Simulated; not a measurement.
# Molecular dynamics of K5Pd4O8

The input (input.yaml):

```yaml
accuracy: low
crystal:
  lattice:
    - [3.065551, -4.579243, 0.0]
    - [3.065551, 4.579243, 0.0]
    - [0.0, 0.0, 11.339175]
  atoms:
    - { symbol: K, position: [0.3523367, 0.6476633, 0.0667213] }
    - { symbol: K, position: [0.6476633, 0.3523367, 0.5667213] }
    - { symbol: K, position: [0.2865356, 0.7134644, 0.75] }
    - { symbol: K, position: [0.6476633, 0.3523367, 0.9332787] }
    - { symbol: K, position: [0.3523367, 0.6476633, 0.4332787] }
    - { symbol: Pd, position: [0.0778697, 0.9221303, 0.25] }
    - { symbol: Pd, position: [0.0, 0.0, 0.5] }
    - { symbol: Pd, position: [0.9221303, 0.0778697, 0.75] }
    - { symbol: Pd, position: [0.0, 0.0, 0.0] }
    - { symbol: O, position: [0.1294279, 0.2950399, 0.8849107] }
    - { symbol: O, position: [0.7049601, 0.8705721, 0.8849107] }
    - { symbol: O, position: [0.2950399, 0.1294279, 0.1150893] }
    - { symbol: O, position: [0.7049601, 0.8705721, 0.6150893] }
    - { symbol: O, position: [0.8705721, 0.7049601, 0.1150893] }
    - { symbol: O, position: [0.2950399, 0.1294279, 0.3849107] }
    - { symbol: O, position: [0.1294279, 0.2950399, 0.6150893] }
    - { symbol: O, position: [0.8705721, 0.7049601, 0.3849107] }
basis:
  ecutwfc: 420.0
kpoints:
  mp_grid: { grid: [2, 2, 1] }
hamiltonian:
  xc: pbe
  dispersion: d3bj
scf:
  occupations: { method: fermi_dirac, width: 0.05 }
  lower_state_search: "off"
  max_iter: 72
md:
  timestep: 4.5
  n_steps: 60
  ensemble: nve
  temperature: 3000.0
  initial_velocities: maxwell_boltzmann
  seed: 977121
```

Run as:

```bash
$ dft run input.yaml --threads 1 --pin off --max-ram 3072MiB --backend cpu --events-out ev --progress --plain --runs-dir out
```

It starts from an unrelaxed structure (largest force component 0.51 eV/Å).

Output, in part (step lines):

```
md step     0: t =     0.00 fs  T =  3000.0 K  F+E_penalty+E_count = -40119.22624144 eV  E_kin = 6.204480 eV  conserved = -40113.02176149 eV  (14 SCF iters)
[... lines left out ...]
```

The steps, from the saved trajectory:

```
time (fs)  T (K)  potential energy less start (eV)  conserved less start (meV/atom)
      0.0   3000                             0.000                             0.00
      9.0   2114                             1.934                             5.95
     18.0   1730                             2.692                             3.85
     27.0   1681                             2.789                             3.57
     36.0   1271                             3.673                             5.75
     45.0   1319                             3.559                             4.81
     54.0   1712                             2.728                             3.84
     63.0   1910                             2.319                             3.78
     72.0   1654                             2.861                             4.51
     81.0   1330                             3.546                             5.40
     90.0   1246                             3.705                             4.59
     99.0   1191                             3.831                             5.29
    108.0   1541                             3.105                             5.20
    117.0   2027                             2.051                             2.24
    126.0   1764                             2.654                             5.72
    135.0   1778                             2.600                             4.31
    144.0   1811                             2.536                             4.47
    153.0   1684                             2.802                             4.78
    162.0   1576                             3.031                             5.13
    171.0   1686                             2.793                             4.38
    180.0   1714                             2.736                             4.48
    189.0   1614                             2.944                             4.63
    198.0   1554                             3.081                             5.35
    207.0   1628                             2.914                             4.49
    216.0   1560                             3.058                             4.74
    225.0   1534                             3.119                             5.12
    234.0   1699                             2.769                             4.61
    243.0   1829                             2.494                             4.25
    252.0   1754                             2.653                             4.54
    261.0   1493                             3.205                             5.13
    270.0   1381                             3.438                             5.25
```

All steps were run. The conserved energy wandered by up to 8.0 meV per atom (net 5.3 meV per atom), which is poor conservation. The temperature averaged 0.55 of the 3000 K drawn at the start: a run that starts near a minimum puts about half its kinetic energy into the potential. A run of 0.27 ps of so small a system gives no equilibrium averages. Limits of this set-up: coarse k mesh, odd electron count without spin, low accuracy level.

Mean squared displacements from the first frame to the last, about the centre of mass: K 1.28 Å², Pd 0.64 Å², O 0.99 Å².

Last frame:

```xyz
17
Lattice="3.0656 -4.5792 0.0000 3.0656 4.5792 0.0000 0.0000 0.0000 11.3392" Properties=species:S:1:pos:R:3
K 3.101 2.429 0.054
K 3.152 -2.137 6.443
K 2.594 1.288 7.787
K 2.910 -1.039 10.595
K 3.320 1.035 3.285
Pd 3.238 4.276 3.045
Pd 0.067 -0.777 5.971
Pd 2.981 -4.444 8.769
Pd -0.080 1.088 0.172
O 1.233 1.455 9.782
O 4.519 1.084 9.768
O 1.484 0.398 1.470
O 4.960 -0.842 7.348
O 5.085 0.021 1.550
O 1.365 -0.924 4.398
O 1.241 -0.614 7.443
O 4.754 -0.607 4.669
```

Run time: 8.5 min on 1 thread of Intel(R) Xeon(R) Platinum 8259CL CPU @ 2.50GHz (Skylake/Cascade Lake), with other jobs on the host, peak memory 0.73 GiB.
